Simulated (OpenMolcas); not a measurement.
# Au⁵⁺ among point charges: CASSCF and CASPT2 levels and susceptibility, part 2 of 2

How does a field of 6 point charges split the states of Au⁵⁺, and what χT follows?

OpenMolcas 26.06; ANO-RCC-VDZP, DKH2, active space 6 electrons in 5 orbitals (5d), orbitals: per spin and parity. Surroundings: 6 point charges of -0.85 e arranged as an octahedron (Oh), 1.89 Å from the ion.

## Step 7: CASPT2: IPEA 0.25, imaginary shift 0.1 (closed shells correlated: 5s 5p)

Input file a.inp:

```
>>> COPY JOB001 $Project.JobIph
&CASPT2
Multistate=5 1 2 3 4 5
NoMult
Frozen=14 16
IPEA=0.25
Imaginary=0.1
MaxIter=60
WThr=0.0 0.3 0.05
PrWF=0.5
NoMix
>>> COPY JOB002 $Project.JobIph
&CASPT2
Multistate=45 1 2 3 4 5 6 7 8 9 10 11 12 13 14 15 16 17 18 19 20 21 22
23 24 25 26 27 28 29 30 31 32 33 34 35 36 37 38 39 40 41 42 43 44 45
NoMult
Frozen=14 16
IPEA=0.25
Imaginary=0.1
MaxIter=60
WThr=0.0 0.3 0.05
PrWF=0.5
NoMix
>>> COPY JOB003 $Project.JobIph
&CASPT2
Multistate=50 1 2 3 4 5 6 7 8 9 10 11 12 13 14 15 16 17 18 19 20 21 22
23 24 25 26 27 28 29 30 31 32 33 34 35 36 37 38 39 40 41 42 43 44 45 46
47 48 49 50
NoMult
Frozen=14 16
IPEA=0.25
Imaginary=0.1
MaxIter=60
WThr=0.0 0.3 0.05
PrWF=0.5
NoMix
```

The run is started by

```sh
> OMP_NUM_THREADS=1 MOLCAS_MEM=1689 MOLCAS_PROJECT=a pymolcas a.inp > a.log
```

Standard output:

```text
Orbital specifications:
      -----------------------

      Symmetry species                           1   2
                                                ag  au
      Frozen orbitals                           14  16
      Inactive orbitals                          1   3
      Active orbitals                            5   0
      Secondary orbitals                         7  13
      Deleted orbitals                           0   0
      Number of basis functions                 27  32
Type of calculation                        SS-CASPT2
      Fock operator                              state-specific
      IPEA shift                                 0.25
      Real shift                                 0.00
      Imaginary shift                            0.10
      The input orbitals will be transformed to quasi-canonical
Reference energy:      -18994.8068942879
      E2 (Non-variational):      -0.1736422871
      Shift correction:          -0.0000729103
      E2 (Variational):          -0.1737151973
      Total energy:          -18994.9806094852
      Residual norm:              0.0000006196
      Reference weight:           0.96731
      Contributions to the CASPT2 correlation energy
      Active & Virtual Only:         -0.0579223819
      One Inactive Excited:          -0.0832021916
      Two Inactive Excited:          -0.0325177136
Reference energy:      -18994.8068942878
      E2 (Non-variational):      -0.1736193678
      Shift correction:          -0.0000725790
      E2 (Variational):          -0.1736919468
      Total energy:          -18994.9805862346
      Residual norm:              0.0000006194
      Reference weight:           0.96734
      Contributions to the CASPT2 correlation energy
      Active & Virtual Only:         -0.0579002334
      One Inactive Excited:          -0.0832014201
      Two Inactive Excited:          -0.0325177143
::    CASPT2 Root  1     Total energy: -18994.98060949
::    CASPT2 Root  2     Total energy: -18994.98058623
::    CASPT2 Root  3     Total energy: -18994.98060929
::    CASPT2 Root  4     Total energy: -18994.96209789
::    CASPT2 Root  5     Total energy: -18994.96204109
Orbital specifications:
      -----------------------

      Symmetry species                           1   2
                                                ag  au
      Frozen orbitals                           14  16
      Inactive orbitals                          1   3
      Active orbitals                            5   0
      Secondary orbitals                         7  13
      Deleted orbitals                           0   0
      Number of basis functions                 27  32
Type of calculation                        SS-CASPT2
      Fock operator                              state-specific
      IPEA shift                                 0.25
      Real shift                                 0.00
      Imaginary shift                            0.10
      The input orbitals will be transformed to quasi-canonical
Reference energy:      -18994.7208061085
      E2 (Non-variational):      -0.1770454804
      Shift correction:          -0.0000701080
      E2 (Variational):          -0.1771155884
      Total energy:          -18994.8979216970
      Residual norm:              0.0000002213
      Reference weight:           0.96715
      Contributions to the CASPT2 correlation energy
      Active & Virtual Only:         -0.0582115970
      One Inactive Excited:          -0.0868323016
      Two Inactive Excited:          -0.0320015818
Reference energy:      -18994.7208061085
      E2 (Non-variational):      -0.1767241538
      Shift correction:          -0.0000696292
      E2 (Variational):          -0.1767937830
      Total energy:          -18994.8975998915
      Residual norm:              0.0000002194
      Reference weight:           0.96728
      Contributions to the CASPT2 correlation energy
      Active & Virtual Only:         -0.0580972843
      One Inactive Excited:          -0.0866651370
      Two Inactive Excited:          -0.0319617324
::    CASPT2 Root  1     Total energy: -18994.89792170
::    CASPT2 Root  2     Total energy: -18994.89759989
::    CASPT2 Root  3     Total energy: -18994.89777347
::    CASPT2 Root  4     Total energy: -18994.89055042
::    CASPT2 Root  5     Total energy: -18994.89067132
::    CASPT2 Root  6     Total energy: -18994.89066366
::    CASPT2 Root  7     Total energy: -18994.88575264
::    CASPT2 Root  8     Total energy: -18994.88528480
::    CASPT2 Root  9     Total energy: -18994.88576083
::    CASPT2 Root 10     Total energy: -18994.87805805
::    CASPT2 Root 11     Total energy: -18994.87777961
::    CASPT2 Root 12     Total energy: -18994.87593051
::    CASPT2 Root 13     Total energy: -18994.87593318
::    CASPT2 Root 14     Total energy: -18994.87593105
::    CASPT2 Root 15     Total energy: -18994.87908098
::    CASPT2 Root 16     Total energy: -18994.87885950
::    CASPT2 Root 17     Total energy: -18994.87877785
::    CASPT2 Root 18     Total energy: -18994.86492275
::    CASPT2 Root 19     Total energy: -18994.86475987
::    CASPT2 Root 20     Total energy: -18994.86476368
::    CASPT2 Root 21     Total energy: -18994.86751574
::    CASPT2 Root 22     Total energy: -18994.86662225
::    CASPT2 Root 23     Total energy: -18994.86664050
::    CASPT2 Root 24     Total energy: -18994.86662975
::    CASPT2 Root 25     Total energy: -18994.85974979
::    CASPT2 Root 26     Total energy: -18994.85963187
::    CASPT2 Root 27     Total energy: -18994.85221968
::    CASPT2 Root 28     Total energy: -18994.84746631
::    CASPT2 Root 29     Total energy: -18994.84747437
::    CASPT2 Root 30     Total energy: -18994.84748809
Orbital specifications:
      -----------------------

      Symmetry species                           1   2
                                                ag  au
      Frozen orbitals                           14  16
      Inactive orbitals                          1   3
      Active orbitals                            5   0
      Secondary orbitals                         7  13
      Deleted orbitals                           0   0
      Number of basis functions                 27  32
Type of calculation                        SS-CASPT2
      Fock operator                              state-specific
      IPEA shift                                 0.25
      Real shift                                 0.00
      Imaginary shift                            0.10
      The input orbitals will be transformed to quasi-canonical
Reference energy:      -18994.6878868400
      E2 (Non-variational):      -0.1761756583
      Shift correction:          -0.0000683845
      E2 (Variational):          -0.1762440428
      Total energy:          -18994.8641308828
      Residual norm:              0.0000000962
      Reference weight:           0.96775
      Contributions to the CASPT2 correlation energy
      Active & Virtual Only:         -0.0582641307
      One Inactive Excited:          -0.0856871620
      Two Inactive Excited:          -0.0322243657
Reference energy:      -18994.6765720922
      E2 (Non-variational):      -0.1776568349
      Shift correction:          -0.0000709403
      E2 (Variational):          -0.1777277751
      Total energy:          -18994.8542998673
      Residual norm:              0.0000001590
      Reference weight:           0.96696
      Contributions to the CASPT2 correlation energy
      Active & Virtual Only:         -0.0575420845
      One Inactive Excited:          -0.0899474017
      Two Inactive Excited:          -0.0301673487
::    CASPT2 Root  1     Total energy: -18994.86413088
::    CASPT2 Root  2     Total energy: -18994.85429987
::    CASPT2 Root  3     Total energy: -18994.85441861
::    CASPT2 Root  4     Total energy: -18994.85394790
::    CASPT2 Root  5     Total energy: -18994.84402571
::    CASPT2 Root  6     Total energy: -18994.84399973
::    CASPT2 Root  7     Total energy: -18994.84403753
::    CASPT2 Root  8     Total energy: -18994.83840929
::    CASPT2 Root  9     Total energy: -18994.83845973
::    CASPT2 Root 10     Total energy: -18994.83653812
::    CASPT2 Root 11     Total energy: -18994.83001986
::    CASPT2 Root 12     Total energy: -18994.83099183
::    CASPT2 Root 13     Total energy: -18994.83098765
::    CASPT2 Root 14     Total energy: -18994.83055658
::    CASPT2 Root 15     Total energy: -18994.83188603
::    CASPT2 Root 16     Total energy: -18994.83162526
::    CASPT2 Root 17     Total energy: -18994.83166669
::    CASPT2 Root 18     Total energy: -18994.82133531
::    CASPT2 Root 19     Total energy: -18994.82133012
::    CASPT2 Root 20     Total energy: -18994.81819774
::    CASPT2 Root 21     Total energy: -18994.81817655
::    CASPT2 Root 22     Total energy: -18994.81818708
::    CASPT2 Root 23     Total energy: -18994.81416925
::    CASPT2 Root 24     Total energy: -18994.81412948
::    CASPT2 Root 25     Total energy: -18994.81407411
::    CASPT2 Root 26     Total energy: -18994.80786935
::    CASPT2 Root 27     Total energy: -18994.79585159
::    CASPT2 Root 28     Total energy: -18994.79602669
::    CASPT2 Root 29     Total energy: -18994.78345978
::    CASPT2 Root 30     Total energy: -18994.77834178
```

This run: 12 s of run time, 1 thread of Intel Xeon Platinum 8175M at 2.50GHz (Skylake/Cascade Lake), shared host.

SS-CASPT2: lowest energy less the reference's lowest, -0.1737 hartree; reference weights 0.959 to 0.968.

States without spin-orbit coupling:

| state | degeneracy | E (cm-1) | free-ion L (%) |
| --- | --- | --- | --- |
| 5T2 | 3 | 0 | D (100) |
| 5E | 2 | 4067 | D (100) |
| 3T1 | 3 | 18181 | H (71) |
| 3T2 | 3 | 19747 | H (84) |
| 3T1 | 3 | 20851 | H (68) |
| 3T1 | 3 | 22320 | P (64) |
| 3E | 2 | 22536 | H (89) |
| 3T2 | 3 | 22972 | G (68) |
| 3A2 | 1 | 24819 | F (100) |
| 3T2 | 3 | 25014 | F (67) |
| 3T1 | 3 | 25412 | F (39) |
| 1A1 | 1 | 25562 | I (53) |
| 3E | 2 | 26537 | G (87) |
| 1T1 | 3 | 27737 | I (71) |
| 3A1 | 1 | 28177 | G (100) |
| 3T1 | 3 | 29218 | G (55) |
| 1T2 | 3 | 29976 | I (97) |
| 3T2 | 3 | 31001 | D (96) |
| 1E | 2 | 31202 | G (60) |
| 1A1 | 1 | 31618 | I (45) |
| 1T1 | 3 | 32674 | G (71) |
| 1T2 | 3 | 32868 | I (82) |
| 1A2 | 1 | 33049 | I (99) |
| 3E | 2 | 33225 | D (97) |

With spin-orbit coupling:

```json
{"E (cm-1)": "0", "Degeneracy": "3", "Label": "T2", "2S+1": "5"}
{"E (cm-1)": "110", "Degeneracy": "2", "Label": "E", "2S+1": "5"}
{"E (cm-1)": "330", "Degeneracy": "3", "Label": "T1", "2S+1": "5"}
{"E (cm-1)": "340", "Degeneracy": "1", "Label": "A1", "2S+1": "5"}
{"E (cm-1)": "6970", "Degeneracy": "3", "Label": "T2", "2S+1": "5"}
{"E (cm-1)": "8840", "Degeneracy": "2", "Label": "E", "2S+1": "5"}
{"E (cm-1)": "9680", "Degeneracy": "3", "Label": "T1", "2S+1": "5"}
{"E (cm-1)": "11710", "Degeneracy": "3", "Label": "T2", "2S+1": "5"}
{"E (cm-1)": "13020", "Degeneracy": "1", "Label": "A2", "2S+1": "5"}
{"E (cm-1)": "14750", "Degeneracy": "1", "Label": "A1", "2S+1": "5"}
{"E (cm-1)": "15100", "Degeneracy": "3", "Label": "T1", "2S+1": "5"}
{"E (cm-1)": "18240", "Degeneracy": "1", "Label": "A1", "2S+1": "3"}
{"E (cm-1)": "19530", "Degeneracy": "3", "Label": "T1", "2S+1": "3"}
{"E (cm-1)": "19860", "Degeneracy": "2", "Label": "E", "2S+1": "3"}
{"E (cm-1)": "21860", "Degeneracy": "3", "Label": "T2", "2S+1": "3"}
{"E (cm-1)": "25430", "Degeneracy": "3", "Label": "T2", "2S+1": "3"}
{"E (cm-1)": "25590", "Degeneracy": "2", "Label": "E", "2S+1": "3"}
{"E (cm-1)": "25800", "Degeneracy": "3", "Label": "T1", "2S+1": "3"}
{"E (cm-1)": "26020", "Degeneracy": "1", "Label": "A2", "2S+1": "3"}
{"E (cm-1)": "26110", "Degeneracy": "3", "Label": "T2", "2S+1": "3"}
{"E (cm-1)": "26200", "Degeneracy": "2", "Label": "E", "2S+1": "3"}
{"E (cm-1)": "26490", "Degeneracy": "3", "Label": "T1", "2S+1": "3"}
{"E (cm-1)": "27060", "Degeneracy": "3", "Label": "T2", "2S+1": "3"}
{"E (cm-1)": "27160", "Degeneracy": "3", "Label": "T1", "2S+1": "3"}
```

Powder χT (cm³ K/mol): 3.29 at 2 K, 3.33 at 5 K, 3.41 at 10 K, 3.57 at 20 K, 3.94 at 50 K, 4.27 at 100 K, 4.49 at 150 K, 4.64 at 200 K, 4.73 at 250 K, 4.79 at 300 K.

## Step 8: The methods side by side

A. CASSCF
B. SS-CASPT2, IPEA 0.25, imaginary shift 0.1 (closed shells correlated: 5s 5p)

| method | ground state | first state of that spin (cm-1) | first gap with spin-orbit (cm-1) | χT at 300 K |
| --- | --- | --- | --- | --- |
| A | 5T2 | 5E 3902 | 80.2 | 4.92 |
| B | 5T2 | 5E 4067 | 111.2 | 4.79 |

## Step 9: Results

This closing draws on all 2 parts.

| quantity | value |
| --- | --- |
| method | SS-CASPT2, IPEA 0.25, imaginary shift 0.1 (closed shells correlated: 5s 5p) |
| spin-free ground state | 5T2, 3-fold in its orbital part |
| first state of the same spin within the active space | 5E at 4070 cm⁻¹ |
| lowest level | 3-fold T2 |
| next level | 111.2 cm⁻¹ |
| χT at 300 K | 4.79 cm³ K/mol |
| effective moment at 300 K | 6.19 μB |

Cost by method:

| method | time of its own steps | time with the reference |
| --- | --- | --- |
| A. CASSCF | 35 s | 35 s |
| B. SS-CASPT2, IPEA 0.25, imaginary shift 0.1, +5s 5p | 12 s | 46 s |

Times are of one thread on a shared host.

The spin-free ground state (5T2) comes to 100 % from free-ion D terms and keeps the highest spin of the shell. χT at 300 K is 4.79, against 3.01 cm³ K/mol for the spin alone, so orbital moment adds to it. An active space of the d shell alone favours high spin; real ions in strong fields can be low spin. CASPT2 does not keep the components of a term degenerate, and the means are used. The field of point charges can differ much from that of real complexes. With metal d orbitals alone active, the gaps between spin states are rough; where two lie within a few thousand cm-1, their order is open. This is an electrostatic model: the charges have no orbitals.
